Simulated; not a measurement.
# HClF2: what a guessed cell relaxes into

The task: take a trial cell of HClF2 to zero force and stress.

Method: DFT PBE+D3(BJ), scalar-relativistic, plane waves, PAW.

### Step 1. The starting structure

Symmetry: P4/mmm, No. 123, tetragonal system. The conventional cell has a = 2.939 Å, b = 2.939 Å, c = 6.226 Å, α = 90.00°, β = 90.00°, γ = 90.00°. H (site symmetry 4/mmm) is surrounded by 8 F at 2.54 Å. Cl (site symmetry 4/mmm) is surrounded by 8 F at 2.66 Å and 4 Cl at 2.94 Å. F (site symmetry 4mm) has 4 H at 2.54 Å and 4 Cl at 2.66 Å and 5 F at 2.92 to 2.94 Å as nearest neighbours.

As a file:

```
CELL_PARAMETERS angstrom
2.93891 0.00000 0.00000
0.00000 2.93891 0.00000
0.00000 0.00000 6.22608
ATOMIC_POSITIONS crystal
H 0.00000 0.00000 0.00000
Cl 0.00000 0.00000 0.50000
F 0.50000 0.50000 0.23411
F 0.50000 0.50000 0.76589
```

The cell is invented: species swapped into a database cell of MnAl2Co (P4/mmm, No. 123), with Cl on the Mn sites, F on the Al sites and H on the Co sites. The dimensions are guesses.

### Step 2. A first look at the guess

File input.yaml:

```yaml
crystal:
  lattice:
    - [2.93890686, 0.0, 0.0]
    - [0.0, 2.93890686, 0.0]
    - [0.0, 0.0, 6.22608407]
  atoms:
    - { symbol: H, position: [0.0, 0.0, 0.0] }
    - { symbol: Cl, position: [0.0, 0.0, 0.5] }
    - { symbol: F, position: [0.5, 0.5, 0.234109] }
    - { symbol: F, position: [0.5, 0.5, 0.765891] }
basis:
  ecutwfc: 420
kpoints:
  mp_grid: { grid: [6, 6, 4] }
hamiltonian:
  xc: pbe
  dispersion: d3bj
scf:
  occupations: { method: gaussian, width: 0.1 }
  lower_state_search: "off"
output:
  forces: true
  stress: true
  eigenvalues: true
```

Started as:

```
> dft run input.yaml --threads 1 --pin off --max-ram 2560MiB --backend cpu --events-out ev --progress --plain --runs-dir out
```

The log of the run (excerpt; [...] marks lines left out):

```text
[...]
SCF converged after 7 iterations
Free energy (F): -2703.664445 eV
[...]
E sigma→0 (E₀):  -2703.647627 eV
Entropy (-TS):   -0.033635 eV (-8.409 meV/atom)
Fermi energy:    0.158761 eV
[...]
--- Forces (eV/Å), atoms counted from 1 ---
  atom   1  H     -0.00000000     0.00000000     0.00000000
  atom   2  Cl    -0.00000000     0.00000000     0.00000000
  atom   3  F      0.00000000     0.00000000    -0.88032434
  atom   4  F      0.00000000     0.00000000     0.88032434
[...]
--- Stress (GPa, compression-positive) ---
       -9.235581       0.000000       0.000000
        0.000000      -9.235581       0.000000
        0.000000       0.000000      -5.761346
  P = ⅓ Tr σ = -8.0775 GPa (-80.775 kbar)
--- Band table (eV; the first three rows and the last of 30) ---
  k-point 0: bands = ["-20.3486", "-20.1347", "-14.4821", "-2.7629", "-2.6606", "-1.4195", "-1.4195", "-0.8920", "-0.8920", "-0.1782", "0.5754", "0.7757", "0.7757", "11.0562", "11.6126"]
[...]
```

Wall time 1.2 s (1 thread of Arm Neoverse V2, shared host); peak memory 0.28 GiB.

Read-out: pressure -8.1 GPa, largest force 0.88 eV/Å, gap on this mesh none (metal). A cheap, loose relaxation comes first.

### Step 3. Spin check on a coarse mesh

Changes to input.yaml since step 2:

```diff
@@ -8,4 +8,4 @@
     - { symbol: Cl, position: [0.0, 0.0, 0.5] }
-    - { symbol: F, position: [0.5, 0.5, 0.234109] }
-    - { symbol: F, position: [0.5, 0.5, 0.765891] }
+    - { symbol: F, position: [0.5, 0.5, 0.234109], spin: 1.0 }
+    - { symbol: F, position: [0.5, 0.5, 0.765891], spin: 1.0 }
 basis:
@@ -24 +24,4 @@
   eigenvalues: true
+  populations: true
+magnetization:
+  spin_polarized: true
```

Started as:

```
> dft run input.yaml --threads 1 --pin off --max-ram 2560MiB --backend cpu --events-out ev --progress --plain --runs-dir out
```

The log of the run (excerpt; [...] marks lines left out):

```text
[...]
SCF converged after 27 iterations
Magnetization: 1.9881 μB (11.9940 up, 10.0060 down)
Absolute magnetization: 2.8512 μB (∫|ρ↑−ρ↓|, with the PAW one-centre terms)
Spin contamination: 0.3050 ħ² per cell (⟨S²⟩ above its minimum at these occupations)
[...]
--- Band table (eV; the first three rows and the last of 60) ---
  k-point 0 ↑: bands = ["-20.8337", "-20.6251", "-15.2377", "-3.3397", "-2.7356", "-1.9175", "-1.9175", "-1.3401", "-1.3401", "-0.8419", "0.1028", "0.1028", "2.1399", "10.6551", "11.1687", "12.7971"]
[...]
--- Löwdin populations: 4 sites ---
  site symbol       q [e]    m [muB]
     0      H      0.6507    -0.4422
     1     Cl      6.5732     1.3835
     2      F      7.3604     0.5264
     3      F      7.3604     0.5264
  spilling = 0.002515 (of n_electrons = 22.000000)
```

Wall time 5.7 s (1 thread of Arm Neoverse V2, shared host); peak memory 0.3 GiB.

Site by site:

```csv
atom,moment in the atom's sphere (μB),Löwdin electrons
H1,-0.38,0.65
Cl2,1.25,6.57
F3,0.52,7.36
F4,0.52,7.36
```

The same cell is solved with trial moments on F. The largest site moment that stays is 1.25 μB and the cell's total 1.99 μB. The workflow keeps spin only above 0.25 μB on a site, so spin is kept from here on.

[end of part 1 of 3]
